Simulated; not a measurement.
The system is CuO2.

```
Cu O
1.0
     1.41261   -5.21075    0.00000
     1.41261    5.21075    0.00000
     0.00000    0.00000    4.34342
Cu O
2 4
Direct
  0.16725 0.83275 0.75000
  0.83275 0.16725 0.25000
  0.78897 0.21103 0.75000
  0.21103 0.78897 0.25000
  0.55149 0.44851 0.75000
  0.44851 0.55149 0.25000
```

The cell comes from a database or a generator and needn't be the stable form of this composition.

Below is the output of the program for this cell. Logs are shortened: lines on timing, memory, paths and dates and some standing lists are left out, and cuts for length are marked.

```text
Warning: RAYON_NUM_THREADS=2 ignored (pool sized by the plan → 2); use --threads N
Engine: dft, x86_64-unknown-linux-gnu
Pseudopotentials: kind: paw
Pseudopotential: Cu, paw, valence charge 19, recommended cutoff 420 eV (normal), Cu.paw
Pseudopotential: O, paw, valence charge 6, recommended cutoff 420 eV (normal), O.paw
Functional definition: PBEsol
  exchange = pbesol_x
  correlation = pbesol_c
Crystal: 6 atoms, lattice volume = 63.942 Å³
Basis set: ecut = 420 eV, 1259 PW (Γ), exchange–correlation on 80×80×60 points (8 copies of the dense FFT grid, shifted against one another)
Bands: 38, of which v1, the nominal top of the filled ones, is band 31 counted from 1 (30 counted from 0)
Symmetry: 8 space group operations
Space group: Cmcm (ITA 63), of the structure as read, at distance tolerance 4.0e-5 Å
k-points: 124 of 600
Non-local potential: Cu, projectors of the file, l = 0: 3, l = 1: 2, l = 2: 3, l = 3: 1
Non-local potential: O, projectors of the file, l = 0: 2, l = 1: 2, l = 2: 1
PAW form: soft (Blöchl's): semilocal exchange-correlation on the pseudo side does not see the compensation charge
PAW frozen core: Cu, regenerated for the run's functional, and the local potential with it (the file was generated under x = pbe(κ = 0.804, μ = 0.2195149727645171), c = pbe(β = 0.06672455060314922))
PAW frozen core: O, regenerated for the run's functional, and the local potential with it (the file was generated under x = pbe(κ = 0.804, μ = 0.2195149727645171), c = pbe(β = 0.06672455060314922))
PAW one-centre angular grid: Cu, 590 points (default); XC on 64 Gauss nodes
PAW one-centre angular grid: O, 110 points (default); XC on 64 Gauss nodes
Initial density: superposition of atomic densities (neutral atoms: chi_scale 0, normalization atom), corrected by the library's trained network
Initial wavefunctions: pseudopotential atomic-orbital guess
[... 13 lines left out ...]
SCF converged after 9 iterations
Free energy (F): -15411.065609 eV
Harris-Foulkes:  -15411.065609 eV  (|F-HF|=4.96e-8)
Internal energy: -15411.027357 eV  (E = F + TS)
E sigma→0 (E₀):  -15411.046483 eV
Entropy (-TS):   -0.038252 eV (-6.375 meV/atom)
Fermi energy:    7.347549 eV
--- Per-component energies (eV) ---
  E_band       = -1115.946189
  E_kinetic    = 1272.579297
  E_local      = -12224.442048  (includes V_loc(G=0)·N_el)
  E_nonlocal   = 950.284881
  E_hartree    = 5233.222904
  E_xc         = -463.624505
  E_vxc        = -596.902020  (∫ρ·V_xc dr)
  E_paw        = -3829.658650  (= ΣΔE_a)
  E_vpaw       = -983.944486  (= ΣTr[D̂ρ^β])
  E_aug_tail   = 0.009431  (compensation charges beyond the density's cutoff)
  E_ewald      = -6349.952223
  E_core_change = 0.553556  (= ΣΔE_core)
  E_smearing   = -0.038252  (= −TS)
  E_closure    = -0.000000  (closes the sum)
  Σ components = -15411.065609   (vs F -15411.065609, Δ=0.00e0)
--- Forces (eV/Å), atoms counted from 1 ---
  atom   1  Cu     0.00000000    -0.00657402    -0.00000000
  atom   2  Cu     0.00000000     0.00657402     0.00000000
  atom   3  O      0.00000000     0.51732225     0.00000000
  atom   4  O      0.00000000    -0.51732225    -0.00000000
  atom   5  O      0.00000000    -0.37887374    -0.00000000
  atom   6  O      0.00000000     0.37887374     0.00000000
  max |Σ_I F_I| component: 5.55e-17 eV/Å
--- Stress (GPa, compression-positive) ---
      -10.945940      -0.000000      -0.000000
       -0.000000      -8.628026      -0.000000
       -0.000000      -0.000000      -6.597300
  P = ⅓ Tr σ = -8.7238 GPa (-87.238 kbar)
--- Band table (eV; the first three rows and the last of 124) ---
  k-point 0: bands = ["-105.9674", "-105.9669", "-63.7225", "-63.7211", "-63.6125", "-63.6100", "-62.9958", "-62.9917", "-11.8378", "-10.2988", "-10.1331", "-9.4878", "1.1484", "1.3500", "1.3527", "1.5761", "1.7045", "3.0780", "3.9568", "4.0664", "4.2164", "4.4266", "4.7209", "4.9749", "4.9882", "5.6429", "5.9171", "5.9786", "6.2322", "6.2869", "6.7196", "7.2430", "8.3195", "8.6054", "13.1860", "17.4796", "18.1418", "18.7634"]
  k-point 1: bands = ["-105.9673", "-105.9670", "-63.7224", "-63.7212", "-63.6123", "-63.6102", "-62.9956", "-62.9920", "-11.7450", "-10.4140", "-10.0873", "-9.5269", "1.0367", "1.3038", "1.4867", "1.5833", "1.6949", "3.2346", "3.7329", "4.0135", "4.2042", "4.3622", "4.7770", "5.0842", "5.0873", "5.1823", "5.6292", "6.0088", "6.2203", "6.8935", "7.0050", "7.1047", "8.3414", "8.5874", "13.5681", "17.3844", "17.5381", "18.6558"]
  k-point 2: bands = ["-105.9672", "-105.9671", "-63.7221", "-63.7215", "-63.6119", "-63.6106", "-62.9948", "-62.9927", "-11.4850", "-10.7185", "-9.9631", "-9.6378", "0.9656", "1.1821", "1.6042", "1.6692", "1.7685", "2.9986", "3.5422", "3.9266", "4.1863", "4.2603", "4.8687", "4.9376", "5.2807", "5.3564", "5.5748", "5.9163", "6.1997", "6.6304", "7.2635", "7.6492", "8.3979", "8.5377", "14.5426", "16.8355", "17.1276", "17.9390"]
  k-point 123: bands = ["-105.9672", "-105.9672", "-63.7218", "-63.7218", "-63.6113", "-63.6113", "-62.9938", "-62.9938", "-10.9928", "-10.9928", "-9.9685", "-9.9685", "1.6609", "1.6609", "1.7141", "1.7141", "2.2050", "2.2050", "3.3857", "3.3857", "4.1593", "4.1593", "4.7238", "4.7238", "5.2337", "5.2337", "5.4055", "5.4055", "6.7774", "6.7774", "7.4149", "7.4149", "8.5644", "8.5644", "16.5662", "16.5662", "16.8234", "16.8234"]
```

**Question.** What input gives this log?

**Answer.** Single point with PBEsol, no spin polarisation. The files as run (others can give the same):

input.yaml
```yaml
crystal:
  lattice:
    - [1.412615, -5.210747, 0.0]
    - [1.412615, 5.210747, 0.0]
    - [0.0, 0.0, 4.343424]
  atoms:
    - { symbol: Cu, position: [0.167253, 0.832747, 0.75] }
    - { symbol: Cu, position: [0.832747, 0.167253, 0.25] }
    - { symbol: O, position: [0.78897, 0.21103, 0.75] }
    - { symbol: O, position: [0.21103, 0.78897, 0.25] }
    - { symbol: O, position: [0.551486, 0.448514, 0.75] }
    - { symbol: O, position: [0.448514, 0.551486, 0.25] }
hamiltonian:
  xc: pbesol
  pseudopotentials: { kind: paw }
kpoints:
  mp_grid: { grid: [10, 10, 6] }
scf:
  occupations: { method: fermi_dirac, width: 0.05 }
output:
  forces: true
  stress: true
  eigenvalues: true
  write_density: true
  write_potential: true
  elf: true
  volumetric_format: npy
```

Potentials or basis: built-in PAW.
Launch:
```bash
$ dft run input.yaml --threads 2 --pin off --max-ram 5632MiB --backend cpu --events-out ev --progress --plain --runs-dir out
```

Caveat: the pressure holds a Pulay correction of +0.9 GPa for the finite cutoff; the run has no spin polarisation; semilocal functionals often make such compounds metallic where correlation or magnetic order opens a gap, which also shifts bond lengths; the PAW data sets come from PBE, with cores solved anew for the run's functional, which leaves a small shift of forces and pressure.
